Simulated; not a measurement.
# GaP: W on a Ga site, part 2 of 4

Aim: put W on a Ga site into a supercell of GaP, relax it, and see where its spin, its levels and any extra charge sit.

DFT PBE, scalar-relativistic, plane waves, PAW. Earlier steps stand in the parts before.

### 3 Relaxing the defect cell

Atoms within 3.2 Å of the site are nudged at random by about 0.03 Å and given small starting moments, so that symmetry and spin can break.

Changes to input.yaml since step 2:

```diff
@@ -6,3 +6,3 @@
   atoms:
-    - { symbol: Ga, position: [0.0, 0.0, 0.0] }
+    - { symbol: W, position: [-0.0003147366, 0.0054980311, 0.001412631], spin: 0.5 }
     - { symbol: Ga, position: [0.0, 0.0, 0.333333] }
@@ -33,5 +33,5 @@
     - { symbol: Ga, position: [0.666667, 0.666667, 0.666667] }
-    - { symbol: P, position: [0.083333, 0.083333, 0.083333] }
+    - { symbol: P, position: [0.0823412407, 0.0837883339, 0.082269277], spin: 0.5 }
     - { symbol: P, position: [0.083333, 0.083333, 0.416667] }
-    - { symbol: P, position: [0.083333, 0.083333, 0.75] }
+    - { symbol: P, position: [0.0851114818, 0.0839984416, 0.7467955494], spin: 0.5 }
     - { symbol: P, position: [0.083333, 0.416667, 0.083333] }
@@ -39,3 +39,3 @@
     - { symbol: P, position: [0.083333, 0.416667, 0.75] }
-    - { symbol: P, position: [0.083333, 0.75, 0.083333] }
+    - { symbol: P, position: [0.0791551782, 0.7489109709, 0.0896949031], spin: 0.5 }
     - { symbol: P, position: [0.083333, 0.75, 0.416667] }
@@ -51,3 +51,3 @@
     - { symbol: P, position: [0.416667, 0.75, 0.75] }
-    - { symbol: P, position: [0.75, 0.083333, 0.083333] }
+    - { symbol: P, position: [0.7512492584, 0.0787565111, 0.0845018926], spin: 0.5 }
     - { symbol: P, position: [0.75, 0.083333, 0.416667] }
@@ -60,2 +60,4 @@
     - { symbol: P, position: [0.75, 0.75, 0.75] }
+magnetization:
+  spin_polarized: true
 basis:
@@ -73,5 +75,10 @@
   stress: false
-  eigenvalues: true
+  eigenvalues: false
   bader: false
-  write_density: true
+  write_density: false
   volumetric_format: npy
+  populations: true
+relax:
+  adjacent_minimum: "off"
+  max_steps: 25
+  f_tol: 0.05
```

Started as:

```
$ dft run input.yaml --threads 8 --pin off --max-ram 16384MiB --backend cpu --events-out ev --progress --plain --runs-dir out
```

Standard output:

```text
settings of this run that can trade accuracy for cost: output.eigenvalues: false. Do not mix this run's numbers with those of runs without the same settings; the input reference describes each key
Warning: RAYON_NUM_THREADS=8 ignored (pool sized by the plan → 8); use --threads N
Engine: dft, x86_64-unknown-linux-gnu
[... 1 set-up line as earlier in the session ...]
Pseudopotential: W, paw, valence charge 14, recommended cutoff 420 eV (normal), W.paw
[... 3 set-up lines as earlier in the session ...]
  parameter kappa = 0.804
  parameter beta = 0.06672455060314922
  exchange = pbe_x(kappa = kappa, mu = beta*pi^2/3)
  correlation = pbe_c(beta = beta)
Crystal: 54 atoms, lattice volume = 1092.981 Å³
Basis set: ecut = 420 eV, 21331 PW (Γ), exchange–correlation on 160×160×160 points (8 copies of the dense FFT grid, shifted against one another)
Bands: 299, of which v1, the nominal top of the filled ones, is band 244 counted from 1 (243 counted from 0)
Symmetry: 1 space group operations
Space group: P1 (ITA 1), of the structure as read, at distance tolerance 1.0e-4 Å
Magnetic group: BNS 1.1 (UNI 1), of the structure as read, at distance tolerance 1.0e-4 Å
k-points: 1
Non-local potential: W, projectors of the file, l = 0: 3, l = 1: 2, l = 2: 2, l = 3: 1
Non-local potential: Ga, projectors of the file, l = 0: 2, l = 1: 2, l = 2: 3, l = 3: 1
Non-local potential: P, projectors of the file, l = 0: 2, l = 1: 2, l = 2: 2
PAW form: soft (Blöchl's): semilocal exchange-correlation on the pseudo side does not see the compensation charge
PAW one-centre angular grid: W, 590 points (default); XC on 64 Gauss nodes
PAW one-centre angular grid: Ga, 590 points (default); XC on 64 Gauss nodes
PAW one-centre angular grid: P, 110 points (default); XC on 64 Gauss nodes
Initial density: superposition of atomic densities (chi_scale 0.1, normalization cell)
Starting moments: Σ|m| = 2.5 μB on 5 of 54 sites
Initial wavefunctions: pseudopotential atomic-orbital guess
Functional: x = pbe(κ = 0.804, μ = 0.2195149727645171), c = pbe(β = 0.06672455060314922)
SCF iter   1: F=—  HF=-129153.108460 eV  |F-HF|=—  |Δ(HF+E_count)|=         —  Δρ=2.50e-2 (↑2.45e-2 ↓2.50e-2)  dr2=3.20e1  dr2_m=8.82e-2  M=1.000 μB ∫|m|=1.093 μB  β_m=0.30  ethr=3.10e-3  ⟨swp⟩=8.0  Hψ=2443  notcnv=0
Mixer restart at iter 1: flushing history
preconditioner: auto → Kerker (q_TF=auto, 2.384 Å⁻¹)  [metal: Δε(μ)=0.006 eV  Ē_g=12.955 eV  σ=0.050 eV  W_gap=0.07  n_scr=258 (ndim 8)  ℏωp=24.6 eV  f_vac=0.000  D(μ)=22.48/eV (n_scr^D=136)]
spin=Collinear: Kerker preconditioning applied to the charge; magnetization (m = ρ↑ − ρ↓) channel mixes plain (no charge-response kernel on spin).
SCF iter   2: F=—  HF=-129153.415213 eV  |F-HF|=—  |Δ(HF+E_count)|=   3.07e-1  Δρ=1.92e-2 (↑1.88e-2 ↓1.92e-2)  dr2=1.80e1  dr2_m=5.00e-2  M=1.000 μB ∫|m|=1.069 μB  β_m=0.65  ethr=3.10e-3  ⟨swp⟩=2.0  Hψ=697  notcnv=0  defer=101
SCF iter   3: F=—  HF=-129155.336426 eV  |F-HF|=—  |Δ(HF+E_count)|=    1.92e0  Δρ=4.89e-3 (↑4.79e-3 ↓4.89e-3)  dr2=1.39e0  dr2_m=2.18e-3  M=1.000 μB ∫|m|=1.067 μB  β_m=0.60  ethr=3.10e-3  ⟨swp⟩=3.0  Hψ=809  notcnv=0  defer=101
SCF iter   4: F=—  HF=-129154.970832 eV  |F-HF|=—  |Δ(HF+E_count)|=   3.66e-1  Δρ=2.25e-3 (↑2.21e-3 ↓2.25e-3)  dr2=4.58e-1  dr2_m=9.15e-4  M=1.000 μB ∫|m|=1.102 μB  β_m=0.75  ethr=2.85e-4  ⟨swp⟩=3.5  Hψ=1210  notcnv=0  defer=92
SCF iter   5: F=—  HF=-129155.130084 eV  |F-HF|=—  |Δ(HF+E_count)|=   1.59e-1  Δρ=8.49e-4 (↑8.06e-4 ↓8.49e-4)  dr2=6.25e-2  dr2_m=1.60e-4  M=1.000 μB ∫|m|=1.139 μB  β_m=0.88  ethr=9.40e-5  ⟨swp⟩=2.0  Hψ=752  notcnv=0  defer=92
SCF iter   6: F=—  HF=-129155.180723 eV  |F-HF|=—  |Δ(HF+E_count)|=         —  Δρ=2.87e-4 (↑2.87e-4 ↓2.87e-4)  dr2=7.45e-3  dr2_m=4.64e-5  M=1.000 μB ∫|m|=1.162 μB  β_m=0.88  ethr=1.28e-5  ⟨swp⟩=2.0  Hψ=969  notcnv=0  defer=92
SCF iter   7: F=—  HF=-129155.185348 eV  |F-HF|=—  |Δ(HF+E_count)|=   4.63e-3  Δρ=1.60e-4 (↑1.27e-4 ↓1.60e-4)  dr2=3.41e-3  dr2_m=2.30e-5  M=1.000 μB ∫|m|=1.163 μB  β_m=0.94  ethr=1.53e-6  ⟨swp⟩=3.0  Hψ=1089  notcnv=0  defer=92
SCF iter   8: F=—  HF=-129155.185973 eV  |F-HF|=—  |Δ(HF+E_count)|=   6.25e-4  Δρ=1.27e-4 (↑9.88e-5 ↓1.27e-4)  dr2=1.11e-3  dr2_m=1.91e-5  M=1.000 μB ∫|m|=1.164 μB  β_m=0.79  ethr=7.01e-7  ⟨swp⟩=2.0  Hψ=1077  notcnv=0  defer=92
SCF iter   9: F=—  HF=-129155.185704 eV  |F-HF|=—  |Δ(HF+E_count)|=   2.69e-4  Δρ=7.83e-5 (↑5.26e-5 ↓7.83e-5)  dr2=4.91e-4  dr2_m=1.08e-5  M=1.000 μB ∫|m|=1.164 μB  β_m=0.87  ethr=2.27e-7  ⟨swp⟩=2.0  Hψ=1081  notcnv=0  defer=92
SCF iter  10: F=—  HF=-129155.185759 eV  |F-HF|=—  |Δ(HF+E_count)|=   5.49e-5  Δρ=4.82e-5 (↑2.26e-5 ↓4.82e-5)  dr2=2.01e-4  dr2_m=5.35e-6  M=1.000 μB ∫|m|=1.164 μB  β_m=0.93  ethr=1.01e-7  ⟨swp⟩=2.5  Hψ=1087  notcnv=0  defer=92
SCF iter  11: F=—  HF=-129155.185749 eV  |F-HF|=—  |Δ(HF+E_count)|=   1.02e-5  Δρ=2.70e-5 (↑1.58e-5 ↓2.70e-5)  dr2=4.65e-5  dr2_m=1.28e-6  M=1.000 μB ∫|m|=1.164 μB  β_m=0.97  ethr=4.12e-8  ⟨swp⟩=2.5  Hψ=1088  notcnv=0  defer=92
SCF iter  12: F=—  HF=-129155.185756 eV  |F-HF|=—  |Δ(HF+E_count)|=   6.86e-6  Δρ=1.24e-5 (↑7.61e-6 ↓1.24e-5)  dr2=6.96e-6  dr2_m=2.91e-7  M=1.000 μB ∫|m|=1.165 μB  β_m=0.97  ethr=9.54e-9  ⟨swp⟩=3.0  Hψ=1178  notcnv=0  defer=92
SCF iter  13: F=-129155.185751 eV  HF=-129155.185759 eV  |F-HF|=8.03e-6  |Δ(HF+E_count)|=   2.78e-6  Δρ=9.67e-6 (↑7.48e-6 ↓9.67e-6)  dr2=7.16e-6  dr2_m=9.47e-8  M=1.000 μB ∫|m|=1.165 μB  ethr=1.43e-9  ⟨swp⟩=1.5  Hψ=1704  notcnv=0
SCF 1 converged in 13 iterations: F = -129155.185751 eV  dr2 = 7.16e-6
relax step   1: F+E_penalty+E_count = -129155.18575061 eV  Δ(F+E_penalty+E_count) = +0.000e0 eV  max|allowed force component| = 1.453e0 eV/Å  Δτ_max = 0.0000 Å  (13 SCF iters, dr2 threshold 6.25e-5 eV, accepted)
[... 16 lines left out ...]
relax step   2: F+E_penalty+E_count = -129155.37397804 eV  Δ(F+E_penalty+E_count) = -1.882e-1 eV  max|allowed force component| = 5.257e-1 eV/Å  Δτ_max = 0.1133 Å  (9 SCF iters, dr2 threshold 1.00e-4 eV, accepted)
[... 11 lines left out ...]
relax step   3: F+E_penalty+E_count = -129155.39705614 eV  Δ(F+E_penalty+E_count) = -2.308e-2 eV  max|allowed force component| = 6.790e-2 eV/Å  Δτ_max = 0.0373 Å  (8 SCF iters, dr2 threshold 1.73e-5 eV, accepted)
[... 14 lines left out ...]
relax step   4: F+E_penalty+E_count = -129155.40010131 eV  Δ(F+E_penalty+E_count) = -3.045e-3 eV  max|allowed force component| = 4.722e-3 eV/Å  Δτ_max = 0.0106 Å  (11 SCF iters, accepted)
SCF converged after 11 iterations
Magnetization: 1.0000 μB (244.0000 up, 243.0000 down)
Absolute magnetization: 1.1432 μB (∫|ρ↑−ρ↓|, with the PAW one-centre terms)
Spin contamination: 0.0070 ħ² per cell (⟨S²⟩ above its minimum at these occupations)
Per-site moments (μB) at R_I (Å): [(0.33922970955165344, 0.9556851411299602), (0.008228972549201876, 0.9716015796027097), (0.00822699899661242, 0.9714984274887744), (0.007984438394687097, 0.9715274641290715), (-6.056512518063111e-5, 0.972712648971849), (0.007891628717446919, 0.9715144989837992), (0.007984567829566431, 0.9715125800093909), (0.007893416816888236, 0.9714896425010471), (-0.0003014314347769261, 0.973289092691266), (0.007912725955560149, 0.9714395661605457), (-6.056619141766412e-5, 0.9727049749037258), (0.00798268360560249, 0.9715044785645035), (-6.058439127255687e-5, 0.9727243445045829), (-6.059429210712498e-5, 0.9727101740526477), (-5.0291753990525375e-6, 0.9721683489759738), (0.008217027999242855, 0.9714596577228215), (-8.568768992575204e-6, 0.9721246854730239), (-9.292861260767625e-6, 0.9721806321941244), (0.007914097043740005, 0.9714022465000446), (0.007982252001623356, 0.9715534574714806), (-0.0003008633617127039, 0.9732998510221458), (0.008217859381213853, 0.9715275409832684), (-1.0163105408142176e-5, 0.9720684489310644), (-8.486961932570919e-6, 0.9721526401318314), (-0.00030130025106564175, 0.9733112504499246), (-4.71873330942473e-6, 0.9722109246183697), (-0.0003018290908156785, 0.973313072217098), (-0.0014991915729115892, 0.9557146761934393), (-0.0006883143341622114, 0.9716038764435047), (-0.0015028960283122396, 0.9557065929434311), (-0.0007259410959917878, 0.9715125800093909), (-0.000740971076709455, 0.9714896425010471), (0.0048478041448778006, 0.9717130408938617), (-0.0015024485833654965, 0.9556851411299602), (0.004814221285365616, 0.9716015796027097), (0.004800403769124689, 0.9714984274887744), (-0.0007361572367806917, 0.9714022465000446), (-0.0007264598600957572, 0.9715044785645035), (0.004860715480557635, 0.9716893582993735), (-0.0006904508819702162, 0.9717143791157355), (-7.659173304823129e-5, 0.9727101740526477), (-7.722513544024193e-5, 0.9727243445045829), (0.004821017302557886, 0.9715017250139069), (-7.74472228792158e-5, 0.9727049749037258), (0.004793083064328641, 0.9714596577228215), (-0.0014996308720061978, 0.9556875589785456), (0.004817129482905403, 0.9716054515717667), (0.004825325516235341, 0.9715433426142389), (0.004812249162552381, 0.9715487008634113), (-7.693380472440913e-5, 0.972712648971849), (0.004806178087887556, 0.9715275409832684), (0.004853664656427688, 0.9716554701977419), (0.004839207761415079, 0.9716827032622039), (-0.0005049911843646078, 0.973289092691266)]
Free energy (F): -129155.400101 eV
Harris-Foulkes:  -129155.400101 eV  (|F-HF|=8.04e-8)
Internal energy: -129155.371901 eV  (E = F + TS)
E sigma→0 (E₀):  -129155.386001 eV
Entropy (-TS):   -0.028201 eV (-0.522 meV/atom)
Fermi energy:    7.849983 eV
--- Per-component energies (eV) ---
  E_band       = -1689.876398
  E_kinetic    = 5399.586717
  E_local      = -58440.788869  (includes V_loc(G=0)·N_el)
  E_nonlocal   = 11979.473798
  E_hartree    = 26914.630386
  E_xc         = -3730.953405
  E_vxc        = -3397.747351  (∫ρ·V_xc dr)
  E_paw        = -75669.221935  (= ΣΔE_a)
  E_vpaw       = -11059.653079  (= ΣTr[D̂ρ^β])
  E_aug_tail   = -0.002777  (compensation charges beyond the density's cutoff)
  E_ewald      = -35608.095816
  E_smearing   = -0.028201  (= −TS)
  E_closure    = 0.000000  (closes the sum)
  Σ components = -129155.400101   (vs F -129155.400101, Δ=0.00e0)
--- Forces (eV/Å), atoms counted from 1 ---
  atom   1  W      0.00266314     0.00033092     0.00196307
  atom   2  Ga     0.00167783     0.00104944    -0.00062121
  atom   3  Ga     0.00085648    -0.00035877     0.00298544
  atom   4  Ga     0.00125342    -0.00443357     0.00148506
  atom   5  Ga    -0.00093161     0.00068543    -0.00235020
  atom   6  Ga     0.00205515    -0.00019355     0.00178687
  atom   7  Ga     0.00109056     0.00107893    -0.00093506
  atom   8  Ga     0.00304286     0.00148889    -0.00078714
  atom   9  Ga     0.00032135    -0.00095445    -0.00119382
  atom  10  Ga    -0.00327517    -0.00107895     0.00092530
  atom  11  Ga     0.00026214    -0.00011320    -0.00212624
  atom  12  Ga     0.00098389     0.00090398     0.00142615
  atom  13  Ga    -0.00101863    -0.00075841     0.00096973
  atom  14  Ga    -0.00050137     0.00034128     0.00012881
  atom  15  Ga     0.00012999     0.00006724     0.00265255
  atom  16  Ga     0.00003144     0.00136273    -0.00465550
  atom  17  Ga     0.00114081     0.00352094     0.00005985
  atom  18  Ga    -0.00281708    -0.00017437    -0.00034179
  atom  19  Ga    -0.00379797    -0.00007837     0.00002776
  atom  20  Ga     0.00153914     0.00266761    -0.00111636
  atom  21  Ga    -0.00084811     0.00074682    -0.00116758
  atom  22  Ga     0.00149472    -0.00092708    -0.00200198
  atom  23  Ga     0.00447901     0.00054203    -0.00042910
  atom  24  Ga    -0.00015473    -0.00331520    -0.00007662
  atom  25  Ga    -0.00196249    -0.00159182     0.00109482
  atom  26  Ga     0.00055767     0.00033635    -0.00224061
  atom  27  Ga     0.00109621     0.00117305     0.00108622
  atom  28  P     -0.00275969     0.00166269    -0.00144683
  atom  29  P     -0.00120982    -0.00235454     0.00156766
  atom  30  P     -0.00274201     0.00076487    -0.00414502
  atom  31  P     -0.00128992     0.00126202    -0.00207265
  atom  32  P      0.00079308     0.00032701     0.00009683
  atom  33  P     -0.00139461     0.00164525    -0.00362998
  atom  34  P     -0.00328455    -0.00272071     0.00176186
  atom  35  P     -0.00158983    -0.00204314     0.00107456
  atom  36  P      0.00134418     0.00201336     0.00180579
  atom  37  P      0.00472177    -0.00077245    -0.00063744
  atom  38  P      0.00015180    -0.00058253     0.00200031
  atom  39  P      0.00202262    -0.00122288    -0.00462711
  atom  40  P     -0.00031547     0.00174353     0.00388359
  atom  41  P     -0.00151206    -0.00156693    -0.00012793
  atom  42  P      0.00098075     0.00023199     0.00112675
  atom  43  P      0.00082758    -0.00184897     0.00007045
  atom  44  P      0.00012344     0.00060871    -0.00089559
  atom  45  P      0.00005541    -0.00154999    -0.00065132
  atom  46  P     -0.00213872    -0.00074817    -0.00009955
  atom  47  P     -0.00231357    -0.00059290     0.00007487
  atom  48  P      0.00235954     0.00303865     0.00116296
  atom  49  P     -0.00110719    -0.00031694     0.00125792
  atom  50  P     -0.00060698     0.00048914     0.00034116
  atom  51  P     -0.00072234     0.00062517    -0.00024489
  atom  52  P      0.00304413     0.00258240     0.00416114
  atom  53  P     -0.00285787    -0.00333375     0.00277717
  atom  54  P      0.00005633     0.00034215    -0.00112993
  max |Σ_I F_I| component: 4.65e-6 eV/Å
--- Relaxed structure (4 steps of the walk, 4 accepted, 0 SCFs on fresh bases) ---
  F+E_penalty+E_count = -129155.40010131 eV   max|allowed force component| = 4.722e-3 eV/Å
  atoms:
    - { symbol: W, position: [-4.415246800123098e-5, 7.298744196732725e-6, 8.113357739655214e-5] }
    - { symbol: Ga, position: [-0.0007272082404914087, -0.0006868674436934757, 0.3346249505634722] }
    - { symbol: Ga, position: [-0.0007750220302250797, -0.0007057723871402231, 0.6669677273111229] }
    - { symbol: Ga, position: [-0.0006999132204540959, 0.3345600821971594, -0.0006028142590052687] }
    - { symbol: Ga, position: [-0.00035127071219845374, 0.3334884075849055, 0.33350771959629105] }
    - { symbol: Ga, position: [-0.0007489772294899111, 0.3345870987728274, 0.6669353849177887] }
    - { symbol: Ga, position: [-0.0007762662720846025, 0.6669200305044081, -0.0006472467554698991] }
    - { symbol: Ga, position: [-0.0007567368352146553, 0.6668422949966657, 0.33465685215045876] }
    - { symbol: Ga, position: [-0.00011836612642629474, 0.6667365506564258, 0.6667633272403555] }
    - { symbol: Ga, position: [0.33449741788411136, -0.0006733276661868015, -0.0006120896675839982] }
    - { symbol: Ga, position: [0.3334067411755452, -0.0002620639531613622, 0.33348207425666354] }
    - { symbol: Ga, position: [0.3345166480800418, -0.0006824474231119371, 0.666927319061492] }
    - { symbol: Ga, position: [0.3333723724832849, 0.33343835399752875, -0.00019481191765841066] }
    - { symbol: Ga, position: [0.3333912586846347, 0.3334488086728913, 0.33354815355184403] }
    - { symbol: Ga, position: [0.333287091309741, 0.33334209305743645, 0.6667626088933576] }
    - { symbol: Ga, position: [0.3345332667175778, 0.666908866613346, -0.0006543893858584893] }
    - { symbol: Ga, position: [0.33328125421615407, 0.666675643443563, 0.33341502247934574] }
    - { symbol: Ga, position: [0.33329565193988514, 0.6666824358184142, 0.6667373440202398] }
    - { symbol: Ga, position: [0.6667948395705254, -0.0006779905306449341, -0.0005952670158667073] }
    - { symbol: Ga, position: [0.6668041817839341, -0.0006984263221763154, 0.3346321940258399] }
    - { symbol: Ga, position: [0.666677329730202, -5.245722391383767e-5, 0.6667378275167064] }
    - { symbol: Ga, position: [0.6668025025232077, 0.33458857511456863, -0.0006208840557684336] }
    - { symbol: Ga, position: [0.6666469256788603, 0.3333297186237419, 0.3334048494733132] }
    - { symbol: Ga, position: [0.6666220492478239, 0.3333326156929494, 0.6667644962522137] }
    - { symbol: Ga, position: [0.6666300372208458, 0.6666635865631938, 4.042932070003058e-5] }
    - { symbol: Ga, position: [0.6666201519125807, 0.6666812469554668, 0.33341632130282517] }
    - { symbol: Ga, position: [0.6666205193006777, 0.6666799335420638, 0.6668162723944797] }
    - { symbol: P, position: [0.0817490687387762, 0.08184993579835327, 0.0818637911712201] }
    - { symbol: P, position: [0.08259537960915729, 0.08266061543260171, 0.41746938049615107] }
    - { symbol: P, position: [0.08176313343485563, 0.08186623305835981, 0.7546646993302338] }
    - { symbol: P, position: [0.08258191645878751, 0.41744511602727485, 0.08270924537681063] }
    - { symbol: P, position: [0.08259642452390986, 0.4173731960195672, 0.4174599330571224] }
    - { symbol: P, position: [0.08364104103080722, 0.41678555247590227, 0.7498699224702483] }
    - { symbol: P, position: [0.08173812076239767, 0.7545963713639847, 0.08194062888914855] }
    - { symbol: P, position: [0.08363957940241384, 0.7498187110174701, 0.4168030623384169] }
    - { symbol: P, position: [0.08364420593771038, 0.7498266111356168, 0.7498666929304495] }
    - { symbol: P, position: [0.41734809824039476, 0.0826341589115196, 0.08268606094563924] }
    - { symbol: P, position: [0.4173186732508653, 0.08263953423349318, 0.41745441335815103] }
    - { symbol: P, position: [0.4167309983785721, 0.083698545122318, 0.7498489737665259] }
    - { symbol: P, position: [0.4172721618993425, 0.41738220473743787, 0.0827468911898313] }
    - { symbol: P, position: [0.41666687750080084, 0.41670350246836957, 0.41680064306633385] }
    - { symbol: P, position: [0.41664276445242043, 0.41669648838559903, 0.7500187467815922] }
    - { symbol: P, position: [0.416665681235114, 0.7498077700112176, 0.08378263594364965] }
    - { symbol: P, position: [0.41664683169170935, 0.7499564694614143, 0.4167531779134601] }
    - { symbol: P, position: [0.41665193870286366, 0.7498222119922414, 0.7498880576502135] }
    - { symbol: P, position: [0.7545442933910109, 0.08181999148673341, 0.08190056396306294] }
    - { symbol: P, position: [0.7497775416627428, 0.08370282061372303, 0.416774334049765] }
    - { symbol: P, position: [0.7497456783593244, 0.0836930639037784, 0.749877303676908] }
    - { symbol: P, position: [0.749777135134861, 0.4166866315602891, 0.08378688714973792] }
    - { symbol: P, position: [0.7498652943738944, 0.41671172725936656, 0.41678551063296687] }
    - { symbol: P, position: [0.7497446539541195, 0.4167126836013617, 0.7499040309061182] }
    - { symbol: P, position: [0.7497155490600229, 0.7497934398552264, 0.08376183932578973] }
    - { symbol: P, position: [0.7497278820200921, 0.749782092547463, 0.4168724731937751] }
    - { symbol: P, position: [0.7499501729679874, 0.750013321517595, 0.7500908486779843] }
--- Löwdin populations: 54 sites ---
  site symbol       q [e]    m [muB]
     0      W     13.7359     0.6665
     1     Ga     12.9477     0.0241
     2     Ga     12.9477     0.0241
     3     Ga     12.9481     0.0234
     4     Ga     12.9013    -0.0002
     5     Ga     12.9482     0.0232
     6     Ga     12.9481     0.0234
     7     Ga     12.9483     0.0232
     8     Ga     12.9013    -0.0032
     9     Ga     12.9483     0.0232
    10     Ga     12.9013    -0.0002
    11     Ga     12.9481     0.0234
    12     Ga     12.9013    -0.0002
    13     Ga     12.9013    -0.0002
    14     Ga     12.9027    -0.0001
    15     Ga     12.9477     0.0241
    16     Ga     12.9026    -0.0001
    17     Ga     12.9026    -0.0001
    18     Ga     12.9483     0.0232
    19     Ga     12.9481     0.0234
    20     Ga     12.9013    -0.0032
    21     Ga     12.9477     0.0241
    22     Ga     12.9027    -0.0001
    23     Ga     12.9026    -0.0001
    24     Ga     12.9013    -0.0032
    25     Ga     12.9026    -0.0001
    26     Ga     12.9013    -0.0032
    27      P      4.9897    -0.0195
    28      P      5.0223    -0.0019
    29      P      4.9898    -0.0195
    30      P      5.0221    -0.0020
    31      P      5.0221    -0.0020
    32      P      5.0420     0.0097
    33      P      4.9898    -0.0195
    34      P      5.0420     0.0096
    35      P      5.0420     0.0095
    36      P      5.0221    -0.0020
    37      P      5.0221    -0.0020
    38      P      5.0420     0.0097
    39      P      5.0223    -0.0019
    40      P      5.0470    -0.0000
    41      P      5.0470    -0.0000
    42      P      5.0420     0.0096
    43      P      5.0470    -0.0000
    44      P      5.0420     0.0095
    45      P      4.9897    -0.0195
    46      P      5.0420     0.0096
    47      P      5.0420     0.0096
    48      P      5.0420     0.0096
    49      P      5.0470    -0.0000
    50      P      5.0420     0.0096
    51      P      5.0420     0.0097
    52      P      5.0420     0.0096
    53      P      5.0472    -0.0006
  spilling = 0.002937 (of n_electrons = 487.000000)
settings of this run that can trade accuracy for cost: output.eigenvalues: false. Do not mix this run's numbers with those of runs without the same settings; the input reference describes each key
```

It took 38 s on 8 threads of Intel Xeon Platinum 8259CL at 2.50GHz (Skylake/Cascade Lake), shared host; peak memory 2.2 GiB.

```
step  energy from step 1 (eV)  largest force component (eV/Å)
   1                    0.000                           1.453
   2                   -0.188                           0.526
   3                   -0.211                           0.068
   4                   -0.214                           0.005
```

(Continued in part 3 of 4.)
